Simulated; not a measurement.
# AlGaN2: a stacking-fault curve

Aim: for AlGaN2, slide the crystal rigidly across a (0 0 1) plane.

Computed with an electronic-structure code (DFT LDA, scalar-relativistic, plane waves, PAW, unless a step's input says otherwise).

1 further run of the same task is left out (set aside as unsound or not needed).

## (1) The system as given

The structure is tetragonal, space group P-4m2 (No. 115). Conventional cell: a = 3.141 Å, b = 3.141 Å, c = 4.424 Å, α = 90.00°, β = 90.00°, γ = 90.00°. Al (site symmetry -4m2) is surrounded by 4 N at 1.89 Å. Ga (site symmetry -4m2) has 4 N at 1.95 Å as nearest neighbours. N (site symmetry 2mm) is surrounded by 2 Al at 1.89 Å and 2 Ga at 1.95 Å.

Structure file:

```cif
data_structure
_symmetry_space_group_name_H-M 'P 1'
_symmetry_Int_Tables_number 1
_cell_length_a 3.1409
_cell_length_b 3.1409
_cell_length_c 8.8477
_cell_angle_alpha 90.000
_cell_angle_beta 90.000
_cell_angle_gamma 90.000
_cell_volume 87.28
loop_
_atom_site_label
_atom_site_type_symbol
_atom_site_fract_x
_atom_site_fract_y
_atom_site_fract_z
_atom_site_occupancy
Al1 Al 0.50000 0.50000 0.25000 1
Al2 Al 0.50000 0.50000 0.75000 1
Ga1 Ga 0.00000 0.00000 0.00000 1
Ga2 Ga 0.00000 0.00000 0.50000 1
N1 N 0.50000 0.00000 0.36913 1
N2 N 0.50000 0.00000 0.86913 1
N3 N 0.00000 0.50000 0.13087 1
N4 N 0.00000 0.50000 0.63087 1
```

It goes back to an entry of the Materials Project, which need not be the stable form.

The cell is taken as given, not relaxed at this level.

## (2) Zero of energy

The cell is repeated 2 times, 8 atoms in all. The reference gives a free energy of -9943.7451 eV, pressure -4.97 GPa, largest force 0.197 eV/Å and gap on the mesh 2.86 eV. It was computed beforehand with the settings of the runs below.

## (3) Setting up a stacking-fault curve

The cut lies on the cell's a–b face, a (0 0 1) plane of area 9.87 Å², between layers 1.16 Å apart (N below, Ga above); the cell is 8.8 Å thick. Vector c is tilted by f times 0·a + 1·b (length 3.141 Å) with the atoms' Cartesian places fixed: one unrelaxed fault per cell.

## (4) Point f = 0.200

Input file input.yaml:

```yaml
crystal:
  lattice:
    - [-3.1408770487, 0.0, 0.0]
    - [0.0, -3.1408770487, 0.0]
    - [0.0, -0.6281754097, 8.84767588]
  atoms:
    - { symbol: Al, position: [0.5, 0.33691, 0.81545] }
    - { symbol: Al, position: [0.5, 0.43691, 0.31545] }
    - { symbol: Ga, position: [0.0, -0.11309, 0.56545] }
    - { symbol: Ga, position: [0.0, -0.01309, 0.06545] }
    - { symbol: "N", position: [0.5, -0.186916481, 0.934582405] }
    - { symbol: "N", position: [0.5, -0.086916481, 0.434582405] }
    - { symbol: "N", position: [0.0, 0.360736481, 0.696317595] }
    - { symbol: "N", position: [0.0, 0.460736481, 0.196317595] }
basis:
  ecutwfc: 420
kpoints:
  mp_grid: { grid: [7, 7, 3] }
hamiltonian:
  xc: lda
scf:
  occupations: { method: gaussian, width: 0.05 }
output:
  forces: true
  stress: true
  eigenvalues: true
```

Run with:

```
> dft run input.yaml --threads 2 --pin off --max-ram 5120MiB --backend cpu --events-out ev --progress --plain --runs-dir out
```

What it wrote, shortened:

```text
Warning: RAYON_NUM_THREADS=2 ignored (pool sized by the plan → 2); use --threads N
[...]
Pseudopotentials: kind: paw
Pseudopotential: Al, paw, valence charge 3, recommended cutoff 420 eV (normal), Al.paw
Pseudopotential: Ga, paw, valence charge 13, recommended cutoff 420 eV (normal), Ga.paw
Pseudopotential: N, paw, valence charge 5, recommended cutoff 420 eV (normal), N.paw
Functional definition: SPW92
[...]
Crystal: 8 atoms, lattice volume = 87.283 Å³
Basis set: ecut = 420 eV, 1725 PW (Γ)
Bands: 34, of which v1, the nominal top of the filled ones, is band 26 counted from 1 (25 counted from 0)
Symmetry: 2 space group operations
Space group: Pm (ITA 6), of the structure as read, at distance tolerance 4.4e-5 Å
k-points: 44 of 147 (time reversal used)
[...]
SCF iter   1: F=—  HF=-9942.954807 eV  |F-HF|=—  |Δ(HF+E_count)|=         —  Δρ=1.19e-2  dr2=1.26e-1  ethr=1.77e-3  ⟨swp⟩=6.6  Hψ=6591  notcnv=0  defer=16
[...]
SCF iter   7: F=-9942.917525 eV  HF=-9942.917525 eV  |F-HF|=3.69e-8  |Δ(HF+E_count)|=   3.01e-7  Δρ=5.80e-6  dr2=3.32e-8  ethr=1.92e-10  ⟨swp⟩=7.9  Hψ=6587  notcnv=0
[...]
SCF converged after 7 iterations
Free energy (F): -9942.917525 eV
[...]
E sigma→0 (E₀):  -9942.917525 eV
Fermi energy:    9.384881 eV
[...]
--- Forces (eV/Å), atoms counted from 1 ---
  atom   1  Al     0.00000000    -0.11701812    -0.30931218
  atom   2  Al     0.00000000     0.11379547     0.13278805
  atom   3  Ga     0.00000000     0.02687294     0.10290604
  atom   4  Ga     0.00000000     1.81601478    -0.40244825
  atom   5  N      0.00000000    -2.24065106     0.67738893
  atom   6  N      0.00000000     0.02863174     0.09871984
  atom   7  N      0.00000000    -0.19462205    -0.31894219
  atom   8  N      0.00000000     0.56701771     0.01888250
[...]
--- Stress (GPa, compression-positive) ---
       -4.997243       0.000000       0.000000
        0.000000      -9.605331       8.595559
        0.000000       8.595559      -3.899283
  P = ⅓ Tr σ = -6.1673 GPa (-61.673 kbar)
--- Band table (eV; the first three rows and the last of 44) ---
[...]
```

It took 2.9 s on 2 threads of Intel Xeon 6975P-C (Granite Rapids), shared host; peak memory 0.42 GiB.

## (5) A further run, with the input changed

Edit input.yaml of step 4 so:

```diff
@@ -17,3 +17,3 @@
 kpoints:
-  mp_grid: { grid: [7, 7, 3] }
+  mp-grid: { grid: [7, 7, 3] }
 hamiltonian:
@@ -22,5 +22,6 @@
   occupations: { method: gaussian, width: 0.05 }
+  max_iter: 100
 output:
   forces: true
+  eigenvalues: true
   stress: true
-  eigenvalues: true
```

Run with:

```
> dft run input.yaml --threads 2 --pin off --max-ram 5120MiB --backend cpu --events-out ev --progress --plain --runs-dir out
```

What it wrote:

```text
Error: YAML parse error: error: line 18 column 3: unknown field `mp-grid`, expected one of mp_grid, list, band_path, initial_grid, further_shifts
  --> <input>:18:3
   |
16 |   ecutwfc: 420
17 | kpoints:
18 |   mp-grid: { grid: [7, 7, 3] }
   |   ^ unknown field `mp-grid`, expected one of mp_grid, list, band_path, initial_grid, further_shifts
19 | hamiltonian:
20 |   xc: lda
   |
```

Wall time 0.02 s (2 threads of Intel Xeon 6975P-C (Granite Rapids), shared host); peak memory 0.027 GiB.

## (6) Why it ended so

The run ended at the input check. It says: «line 18 column 3: unknown field `mp-grid`, expected one of mp_grid, list, band_path, initial_grid, further_shifts»

Look at the input: kpoints.mp-grid.grid is [7, 7, 3]. The parser met a name that isn't among its keywords: a slip in spelling.

What to do: correct the name of the key.

## (7) At f = 0.400

Input file input.yaml:

```yaml
crystal:
  lattice:
    - [-3.1408770487, 0.0, 0.0]
    - [0.0, -3.1408770487, 0.0]
    - [0.0, -1.2563508195, 8.84767588]
  atoms:
    - { symbol: Al, position: [0.5, 0.17382, 0.81545] }
    - { symbol: Al, position: [0.5, 0.37382, 0.31545] }
    - { symbol: Ga, position: [0.0, -0.22618, 0.56545] }
    - { symbol: Ga, position: [0.0, -0.02618, 0.06545] }
    - { symbol: "N", position: [0.5, -0.373832962, 0.934582405] }
    - { symbol: "N", position: [0.5, -0.173832962, 0.434582405] }
    - { symbol: "N", position: [0.0, 0.221472962, 0.696317595] }
    - { symbol: "N", position: [0.0, 0.421472962, 0.196317595] }
basis:
  ecutwfc: 420
kpoints:
  mp_grid: { grid: [7, 7, 3] }
hamiltonian:
  xc: lda
scf:
  occupations: { method: gaussian, width: 0.05 }
output:
  forces: true
  stress: true
  eigenvalues: true
```

Run with:

```
> dft run input.yaml --threads 2 --pin off --max-ram 5120MiB --backend cpu --events-out ev --progress --plain --runs-dir out
```

What it wrote, shortened:

```text
[...]
SCF converged after 8 iterations
Free energy (F): -9941.066872 eV
[...]
E sigma→0 (E₀):  -9941.066872 eV
Fermi energy:    9.143745 eV
[...]
--- Forces (eV/Å), atoms counted from 1 ---
  atom   1  Al     0.00000000     0.06079555    -0.86334361
  atom   2  Al     0.00000000     0.11293892     0.40584650
  atom   3  Ga     0.00000000     0.03507699     0.23164313
  atom   4  Ga     0.00000000     1.76189004    -0.26002917
  atom   5  N      0.00000000    -2.28349277     0.36232376
  atom   6  N      0.00000000     0.01982141    -0.02895628
  atom   7  N      0.00000000    -0.21295727    -0.50711593
  atom   8  N      0.00000000     0.50595949     0.65962216
[...]
--- Stress (GPa, compression-positive) ---
       -2.182023       0.000000       0.000000
        0.000000     -19.496038       7.942297
        0.000000       7.942296       1.422166
  P = ⅓ Tr σ = -6.7520 GPa (-67.520 kbar)
--- Band table (eV; the first three rows and the last of 44) ---
[...]
```

It took 3.4 s on 2 threads of Intel Xeon 6975P-C (Granite Rapids), shared host; peak memory 0.42 GiB.

## (8) Changing settings: chi_scale 0.3

Edit input.yaml of step 7 so:

```diff
@@ -22,5 +22,6 @@
   occupations: { method: gaussian, width: 0.05 }
+  initial_density: { chi_scale: 0.3 }
 output:
   forces: true
+  eigenvalues: true
   stress: true
-  eigenvalues: true
```

Run with:

```
> dft run input.yaml --threads 2 --pin off --max-ram 5120MiB --backend cpu --events-out ev --progress --plain --runs-dir out
```

What it wrote, shortened:

```text
Warning: RAYON_NUM_THREADS=2 ignored (pool sized by the plan → 2); use --threads N
[...]
[... 5 set-up lines as earlier in the session ...]
[...]
Crystal: 8 atoms, lattice volume = 87.283 Å³
Basis set: ecut = 420 eV, 1707 PW (Γ)
Bands: 34, of which v1, the nominal top of the filled ones, is band 26 counted from 1 (25 counted from 0)
[... 2 set-up lines as earlier in the session ...]
k-points: 44 of 147 (time reversal used)
[...]
SCF iter   1: F=—  HF=-9947.482670 eV  |F-HF|=—  |Δ(HF+E_count)|=         —  Δρ=1.41e-1  dr2=1.61e1  ethr=3.10e-3  ⟨swp⟩=6.5  Hψ=6513  notcnv=0  defer=5
[...]
SCF iter  10: F=-9941.066872 eV  HF=-9941.066872 eV  |F-HF|=2.11e-9  |Δ(HF+E_count)|=   2.08e-8  Δρ=1.73e-6  dr2=3.68e-9  ethr=1.92e-10  ⟨swp⟩=10.3  Hψ=6257  notcnv=0
[...]
SCF converged after 10 iterations
Free energy (F): -9941.066872 eV
[...]
E sigma→0 (E₀):  -9941.066872 eV
Fermi energy:    9.143691 eV
[...]
--- Forces (eV/Å), atoms counted from 1 ---
  atom   1  Al     0.00000000     0.06078749    -0.86332983
  atom   2  Al     0.00000000     0.11293979     0.40585274
  atom   3  Ga     0.00000000     0.03507573     0.23165114
  atom   4  Ga     0.00000000     1.76187541    -0.26005539
  atom   5  N      0.00000000    -2.28348503     0.36228822
  atom   6  N      0.00000000     0.01982084    -0.02896429
  atom   7  N      0.00000000    -0.21295734    -0.50710816
  atom   8  N      0.00000000     0.50595603     0.65963576
[...]
--- Stress (GPa, compression-positive) ---
       -2.181966       0.000000       0.000000
        0.000000     -19.496075       7.942338
        0.000000       7.942338       1.422132
  P = ⅓ Tr σ = -6.7520 GPa (-67.520 kbar)
--- Band table (eV; the first three rows and the last of 44) ---
[...]
```

It took 4.1 s on 2 threads of Intel Xeon 6975P-C (Granite Rapids), shared host; peak memory 0.4 GiB.

```csv
run,ending,energy change,pressure (GPa),gap (eV),force (eV/Å),cycles,time
step 7,converged,0,-6.8,0.55,2.31,8,3.4 s
variant,converged,0.0 meV/atom,-6.8,0.55,2.31,10,4.1 s
```

With the changed start the energy agrees within 0.5 meV/atom. Cost: 10 SCF cycles against 8.

## (9) At f = 0.100

Input file input.yaml:

```yaml
crystal:
  lattice:
    - [-3.1408770487, 0.0, 0.0]
    - [0.0, -3.1408770487, 0.0]
    - [0.0, -0.3140877049, 8.84767588]
  atoms:
    - { symbol: Al, position: [0.5, 0.418455, 0.81545] }
    - { symbol: Al, position: [0.5, 0.468455, 0.31545] }
    - { symbol: Ga, position: [0.0, -0.056545, 0.56545] }
    - { symbol: Ga, position: [0.0, -0.006545, 0.06545] }
    - { symbol: "N", position: [0.5, -0.0934582405, 0.934582405] }
    - { symbol: "N", position: [0.5, -0.0434582405, 0.434582405] }
    - { symbol: "N", position: [0.0, 0.4303682405, 0.696317595] }
    - { symbol: "N", position: [0.0, 0.4803682405, 0.196317595] }
basis:
  ecutwfc: 420
kpoints:
  mp_grid: { grid: [7, 7, 3] }
hamiltonian:
  xc: lda
scf:
  occupations: { method: gaussian, width: 0.05 }
output:
  forces: true
  stress: true
  eigenvalues: true
```

Run with:

```
> dft run input.yaml --threads 2 --pin off --max-ram 5120MiB --backend cpu --events-out ev --progress --plain --runs-dir out
```

What it wrote, shortened:

```text
Warning: RAYON_NUM_THREADS=2 ignored (pool sized by the plan → 2); use --threads N
[...]
[... 5 set-up lines as earlier in the session ...]
[...]
Crystal: 8 atoms, lattice volume = 87.283 Å³
Basis set: ecut = 420 eV, 1729 PW (Γ)
Bands: 34, of which v1, the nominal top of the filled ones, is band 26 counted from 1 (25 counted from 0)
[... 2 set-up lines as earlier in the session ...]
k-points: 44 of 147 (time reversal used)
[...]
SCF iter   1: F=—  HF=-9943.571316 eV  |F-HF|=—  |Δ(HF+E_count)|=         —  Δρ=1.16e-2  dr2=1.18e-1  ethr=1.77e-3  ⟨swp⟩=6.7  Hψ=6624  notcnv=0  defer=4
[...]
SCF iter   7: F=-9943.536049 eV  HF=-9943.536049 eV  |F-HF|=8.77e-9  |Δ(HF+E_count)|=   7.52e-8  Δρ=3.03e-6  dr2=1.19e-8  ethr=1.92e-10  ⟨swp⟩=8.7  Hψ=5977  notcnv=0
[...]
SCF converged after 7 iterations
Free energy (F): -9943.536049 eV
[...]
E sigma→0 (E₀):  -9943.536049 eV
Fermi energy:    9.480314 eV
[...]
--- Forces (eV/Å), atoms counted from 1 ---
  atom   1  Al     0.00000000    -0.09879155    -0.08277640
  atom   2  Al     0.00000000     0.06210966     0.03527868
  atom   3  Ga     0.00000000     0.01337154     0.02925289
  atom   4  Ga     0.00000000     0.91225231    -0.15075835
  atom   5  N      0.00000000    -1.12735389     0.37709150
  atom   6  N      0.00000000     0.01748258     0.16864482
  atom   7  N      0.00000000    -0.10055526    -0.23088569
  atom   8  N      0.00000000     0.32150248    -0.14585960
[...]
--- Stress (GPa, compression-positive) ---
       -5.085058       0.000000       0.000000
        0.000000      -6.089203       4.623353
        0.000000       4.623353      -4.913837
  P = ⅓ Tr σ = -5.3627 GPa (-53.627 kbar)
--- Band table (eV; the first three rows and the last of 44) ---
[...]
```

It took 2.8 s on 2 threads of Intel Xeon 6975P-C (Granite Rapids), shared host; peak memory 0.42 GiB.

(Part 1 of 2 ends here.)
